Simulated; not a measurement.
# Ti2C: debugging inputs, part 2 of 2

The task, for Ti2C: alter the input in ways that users do by mistake, and trace each outcome to its cause.

DFT r2SCAN, scalar-relativistic, plane waves, PAW.

The input of step 2, to which the differences refer:

```yaml
crystal:
  lattice:
    - [1.540698181, 0.8895225095, 4.8137698526]
    - [-1.540698181, 0.8895225095, 4.8137698526]
    - [0.0, -1.779045019, 4.8137698526]
  atoms:
    - { symbol: Ti, position: [0.24549783, 0.24549783, 0.24549783] }
    - { symbol: Ti, position: [0.75450217, 0.75450217, 0.75450217] }
    - { symbol: C, position: [0.5, 0.5, 0.5] }
basis:
  ecutwfc: 500
kpoints:
  mp_grid: { grid: [18, 18, 18] }
hamiltonian:
  xc: r2scan
scf:
  occupations: { method: gaussian, width: 0.1 }
output:
  forces: true
  stress: true
  eigenvalues: true
  populations: true
  write_density: true
  write_potential: true
  elf: true
  volumetric_format: npy
```

### Step 5. Trial 3: the input is changed

input.yaml, as its differences from that of step 2:

```diff
@@ -16,3 +16,3 @@
 scf:
-  occupations: { method: gaussian, width: 0.1 }
+  occupations: { method: fixed }
 output:
@@ -21,6 +21 @@
   eigenvalues: true
-  populations: true
-  write_density: true
-  write_potential: true
-  elf: true
-  volumetric_format: npy
```

Launch:

```
dft run input.yaml --threads 1 --pin off --max-ram 2560MiB --backend cpu --events-out ev --progress --plain --runs-dir out
```

What it wrote:

```text
Warning: RAYON_NUM_THREADS=1 ignored (pool sized by the plan → 1); use --threads N
basis.fft_grid_basis auto: the FFT boxes are laid along the combinations [[1, 0, -1], [0, 1, -1], [0, 0, 1]] of the cell's own vectors, 3.081, 3.081 and 5.132 Å long. The dense box has 24×24×40 points. Along the cell's own vectors, as sized, it would have 40×40×40, 2.78 times as many. Of the 12 symmetry operations that the crystal satisfies within crystal.symmetry.tolerance (time reversal apart; of a slab, those that keep its plane) the dense box along the cell's own vectors carries 12, and the one as laid loses 8 of those. basis.fft_grid_basis: typed keeps the cell's own vectors: state it where this run's energies or levels are differenced outside the engine with another run's, or held beside a run that keeps those vectors.
Engine: dft, x86_64-unknown-linux-gnu
Pseudopotentials: kind: paw
Pseudopotential: Ti, paw, valence charge 12, recommended cutoff 500 eV (meta_gga), Ti.paw
Pseudopotential: C, paw, valence charge 4, recommended cutoff 500 eV (meta_gga), C.paw
Functional definition: r2SCAN
  parameter k0 = 0.174
  parameter k1 = 0.065
  parameter a1 = 4.9479
  exchange = r2scan_x(k0 = k0, k1 = k1, a1 = a1)
  correlation = r2scan_c
Crystal: 3 atoms, lattice volume = 39.583 Å³
Basis set: ecut = 500 eV, 1013 PW (Γ), FFT grids on a1−a3, a2−a3, a3, exchange–correlation on 96×96×160 points (64 copies of the dense FFT grid, shifted against one another)
Bands: 18, of which v1, the nominal top of the filled ones, is band 14 counted from 1 (13 counted from 0)
Symmetry: 12 space group operations
Space group: R-3m (ITA 166), of the structure as read, at distance tolerance 3.4e-5 Å
k-points: 580 of 5832
Non-local potential: Ti, projectors of the file, l = 0: 3, l = 1: 2, l = 2: 3, l = 3: 1
Non-local potential: C, projectors of the file, l = 0: 2, l = 1: 2, l = 2: 1
PAW form: soft (Blöchl's): semilocal exchange-correlation on the pseudo side does not see the compensation charge
PAW frozen core: Ti, regenerated for the run's functional (the file was generated under x = pbe(κ = 0.804, μ = 0.2195149727645171), c = pbe(β = 0.06672455060314922))
PAW frozen core: C, regenerated for the run's functional (the file was generated under x = pbe(κ = 0.804, μ = 0.2195149727645171), c = pbe(β = 0.06672455060314922))
PAW one-centre angular grid: Ti, 590 points (default); XC on 160 Gauss nodes
PAW one-centre angular grid: C, 302 points (default); XC on 239 of its mesh's 2573 points in the sphere
Initial density: superposition of atomic densities (neutral atoms: chi_scale 0, normalization atom), corrected by the library's trained network
Initial wavefunctions: pseudopotential atomic-orbital guess
Functional: x = r2scan, c = r2scan; τ floored in thin density (d = 2e-4 eV/Å³)
SCF iter   1: F=—  HF=-5262.518621 eV  |F-HF|=—  |Δ(HF+E_count)|=         —  Δρ=1.74e-2  dr2=1.47e-1  dr2_τ=1.69e-1  ethr=1.77e-3  ⟨swp⟩=3.2  Hψ=43117  notcnv=0  defer=1037
preconditioner: auto → none  [insulator: Δε(μ)=0.000 eV  Ē_g=5.746 eV  n_scr=14 (ndim 8)  ℏωp=20.4 eV  f_vac=0.000  ε∞_Penn≈13.7]
SCF iter   2: F=—  HF=-5262.584779 eV  |F-HF|=—  |Δ(HF+E_count)|=   6.62e-2  Δρ=1.53e-2  dr2=1.40e-1  dr2_τ=1.27e-2  ethr=5.24e-4  ⟨swp⟩=2.4  Hψ=23445  notcnv=0  defer=398
SCF iter   3: F=—  HF=-5262.557280 eV  |F-HF|=—  |Δ(HF+E_count)|=   2.75e-2  Δρ=4.18e-3  dr2=3.96e-3  dr2_τ=3.88e-4  ethr=5.02e-4  ⟨swp⟩=2.0  Hψ=15106  notcnv=0  defer=1127
SCF iter   4: F=—  HF=-5262.558062 eV  |F-HF|=—  |Δ(HF+E_count)|=   7.82e-4  Δρ=1.39e-3  dr2=4.09e-4  dr2_τ=6.32e-5  ethr=1.41e-5  ⟨swp⟩=2.0  Hψ=15703  notcnv=0  defer=1160
SCF iter   5: F=—  HF=-5262.558249 eV  |F-HF|=—  |Δ(HF+E_count)|=   1.87e-4  Δρ=3.94e-4  dr2=2.76e-5  dr2_τ=3.90e-6  ethr=1.46e-6  ⟨swp⟩=2.5  Hψ=17640  notcnv=0  defer=1160
SCF iter   6: F=—  HF=-5262.558266 eV  |F-HF|=—  |Δ(HF+E_count)|=   1.64e-5  Δρ=1.11e-4  dr2=3.03e-6  dr2_τ=3.07e-7  ethr=9.85e-8  ⟨swp⟩=2.7  Hψ=16331  notcnv=0  defer=2
SCF iter   7: F=—  HF=-5262.558267 eV  |F-HF|=—  |Δ(HF+E_count)|=   1.32e-6  Δρ=2.59e-5  dr2=1.49e-7  dr2_τ=8.46e-9  ethr=1.08e-8  ⟨swp⟩=2.0  Hψ=13915  notcnv=0  defer=2
SCF iter   8: F=-5262.558267 eV  HF=-5262.558267 eV  |F-HF|=6.12e-9  |Δ(HF+E_count)|=   1.19e-7  Δρ=6.37e-6  dr2=1.70e-8  dr2_τ=8.38e-10  ethr=3.57e-10  ⟨swp⟩=6.0  Hψ=41304  notcnv=0
WARN: a fill by count may have filled part of one level: at k-index 0 the highest filled band, 13.965399 eV, and the lowest empty band, 13.965399 eV, stand 2.487e-14 eV apart, within the solve's uncertainty, 3.162e-4 eV. If they are one level, whatever splits it, however little, can move the result. A smearing (`scf.occupations.method` with a `width`) well over the split that the run's distortions make, where the deck can take one, can fill the level evenly. On an open shell (a free atom, a radical) an even fill, a smearing's or one that the run's symmetry operations hold, can lie tenths of an eV above a state that splits the level, and an energy difference taken against it is then off by as much. To look for that state on an open shell, re-run with `crystal.symmetry.detect: false`, without `crystal.symmetry.time_reversal: true` (on a non-collinear deck from a starting moment too), where the deck allows it, and compare the energies; that run can end on one of several states, or fail to converge. If the gap is true, a tighter SCF threshold (`scf.convergence.dr2_threshold`, or `saddle.dr2_threshold`, `phonons.dr2_threshold` by `fd` or `hamiltonian.hubbard.lr.dr2_threshold` where that key governs the SCF) lowers that uncertainty; where it stays it is the eigensolver's: a larger `scf.n_extra_bands` or, on support functions, `scf.eigensolver.kind: davidson` lowers it. See `scf.occupations.method`, Limitations, in the input reference
SCF 1 converged in 8 iterations: F = -5262.558267 eV  dr2 = 1.70e-8
SCF converged after 8 iterations
Free energy (F): -5262.558267 eV
Harris-Foulkes:  -5262.558267 eV  (|F-HF|=6.12e-9)
Internal energy: -5262.558267 eV  (E = F + TS)
E sigma→0 (E₀):  -5262.558267 eV
Fermi energy:    14.127655 eV
--- Per-component energies (eV) ---
  E_band       = -321.859660
  E_kinetic    = 635.536151
  E_local      = -1763.474040  (includes V_loc(G=0)·N_el)
  E_nonlocal   = 38.478375
  E_hartree    = 722.047844
  E_xc         = -235.006227
  E_vxc        = -333.428352  (∫ρ·V_xc dr)
  E_paw        = -2212.968266  (= ΣΔE_a)
  E_vpaw       = -364.791386  (= ΣTr[D̂ρ^β])
  E_aug_tail   = 0.000174  (compensation charges beyond the density's cutoff)
  E_vtau       = 21.724328  (kinetic-family band-sum trace: ∫τ·v_τ [+ j·A + Jᵃ·Aᵃ] dr)
  E_ewald      = -2446.640590
  E_core_change = -0.531688  (= ΣΔE_core)
  E_smearing   = -0.000000  (= −TS)
  E_closure    = 0.000000  (closes the sum)
  Σ components = -5262.558267   (vs F -5262.558267, Δ=0.00e0)
--- Forces (eV/Å), atoms counted from 1 ---
  atom   1  Ti     0.00000000    -0.00000000     0.01987224
  atom   2  Ti    -0.00000000     0.00000000    -0.01987224
  atom   3  C      0.00000000     0.00000000     0.00000000
  max |Σ_I F_I| component: 1.85e-17 eV/Å
--- Stress (GPa, compression-positive) ---
       -0.597144       0.000000      -0.000000
        0.000000      -0.597144      -0.000000
        0.000000      -0.000000       0.085647
  P = ⅓ Tr σ = -0.3695 GPa (-3.695 kbar)
--- Band table (eV; the first three rows and the last of 580) ---
  k-point 0: bands = ["-45.7774", "-45.6734", "-21.3203", "-20.7698", "-20.7698", "-20.7383", "-20.6934", "-20.6934", "1.1253", "8.2517", "10.6470", "10.6470", "10.9440", "13.9654", "13.9654", "14.5349", "15.4311", "15.4311"]
  k-point 1: bands = ["-45.7753", "-45.6728", "-21.3147", "-20.7814", "-20.7723", "-20.7396", "-20.7042", "-20.6957", "1.1700", "8.3093", "10.3515", "10.6577", "11.1998", "13.9095", "13.9988", "14.5550", "15.3015", "15.4391"]
  k-point 2: bands = ["-45.7691", "-45.6712", "-21.2984", "-20.8130", "-20.7795", "-20.7459", "-20.7349", "-20.7024", "1.2988", "8.4766", "9.9536", "10.6855", "11.4702", "13.7477", "14.0965", "14.6168", "14.9920", "15.4747"]
  k-point 579: bands = ["-45.7484", "-45.7027", "-21.1390", "-20.9298", "-20.7457", "-20.7457", "-20.7179", "-20.7179", "1.3903", "7.3115", "10.8021", "10.8021", "12.3506", "13.5917", "14.3547", "14.3547", "15.2382", "15.2382"]
```

It took 34 s on 1 thread of Oxide Virtual Turin-like (Zen 5), shared host; peak memory 0.81 GiB.

Cause: The run finishes without an error. The fault is fixed occupations on a metal. Bands cross the Fermi level, so no fixed count of filled bands holds at every k-point. It gives an energy at zero smearing 26.5 meV per atom above the sound run's, a pressure of -0.4 GPa against -0.5 and a largest force of 0.02 eV/Å against 0.08. The cure is a smearing.

### Step 6. Trial 4

input.yaml, as its differences from that of step 2:

```diff
@@ -14,3 +14,3 @@
 hamiltonian:
-  xc: r2scan
+  xc: PW91x
 scf:
@@ -21,6 +21 @@
   eigenvalues: true
-  populations: true
-  write_density: true
-  write_potential: true
-  elf: true
-  volumetric_format: npy
```

Launch:

```
dft run input.yaml --threads 1 --pin off --max-ram 2560MiB --backend cpu --events-out ev --progress --plain --runs-dir out
```

What it wrote:

```text
Error: YAML parse error: error: line 15 column 7: hamiltonian.xc: unknown variant `PW91x`, expected one of `lda`, `lda-pw`, `pw92`, `pbe`, `pbesol`, `rpbe`, `revpbe`, `blyp`, `pbe0`, `revpbe0`, `b3lyp`, `b3lyp5`, `hse06`, `wpbeh`, `hiss`, `lc_wpbe`, `cam_b3lyp`, `hf`, `r2scan`, `r2scanh`, `r2scan0`, `r2scan50`
  --> <input>:15:7
   |
13 |   mp_grid: { grid: [18, 18, 18] }
14 | hamiltonian:
15 |   xc: PW91x
   |       ^ hamiltonian.xc: unknown variant `PW91x`, expected one of `lda`, `lda-pw`, `pw92`, `pbe`, `pbesol`, `rpbe`, `revpbe`, `blyp`, `pbe0`, `revpbe0`, `b3lyp`, `b3lyp5`, `hse06`, `wpbeh`, `hiss`, `lc_wpbe`, `cam_b3lyp`, `hf`, `r2scan`, `r2scanh`, `r2scan0`, `r2scan50`
16 | scf:
17 |   occupations: { method: gaussian, width: 0.1 }
   |
```

Run time: 0.07 s. Hardware: 1 thread of Oxide Virtual Turin-like (Zen 5), shared host; peak memory 0.028 GiB.

Cause: The input was turned down. The fault is a functional's name that the program doesn't know. The name isn't in the program's list. Remedy: a listed name.

### Step 7. Trial 5: the input is changed

input.yaml, as its differences from that of step 2:

```diff
@@ -17,2 +17,3 @@
   occupations: { method: gaussian, width: 0.1 }
+  n_extra_bands: 0
 output:
@@ -21,6 +22 @@
   eigenvalues: true
-  populations: true
-  write_density: true
-  write_potential: true
-  elf: true
-  volumetric_format: npy
```

Launch:

```
dft run input.yaml --threads 1 --pin off --max-ram 2560MiB --backend cpu --events-out ev --progress --plain --runs-dir out
```

What it wrote:

```text
Error: inconsistent input (scf.n_extra_bands, scf.occupations.method): n_bands = 14 leaves no empty band above the 14 bands per channel that the deck's 28 electrons occupy, and the occupations search for the Fermi level (a smearing at a finite width, or tetrahedra): a level found among occupied bands alone can fill a metal as an insulator; raise scf.n_extra_bands until at least 15 bands are solved (omitted, it auto-derives to 18) (see scf.n_extra_bands in the input reference)
```

Run time: 0.28 s. Hardware: 1 thread of Oxide Virtual Turin-like (Zen 5), shared host; peak memory 0.091 GiB.

What went wrong: The program refused the input before any cycle. The fault is no empty bands beside a smearing. A smearing spreads electrons over states above the Fermi level, and these must be among the bands solved. Remedy: more bands, as the default count gives.

### Step 8. Results

What follows sums up all 2 parts.

| quantity | value |
| --- | --- |
| trial 1 | Cartesian positions typed as fractional ones: converged, wrong result |
| trial 2 | a cutoff far under the potentials' need: converged, wrong result |
| trial 3 | fixed occupations on a metal: converged, wrong result |
| trial 4 | a functional's name that the program doesn't know: refused |
| trial 5 | no empty bands beside a smearing: refused |

In words: Of the 5 altered inputs in this session: 2 refused and 3 finished with a wrong result. Those that finish are the dangerous kind: their numbers look like results, and only the log's warnings or a comparison with a sound run give them away. In some runs cutoff or mesh lie under the advised values, so their numbers carry a basis error.
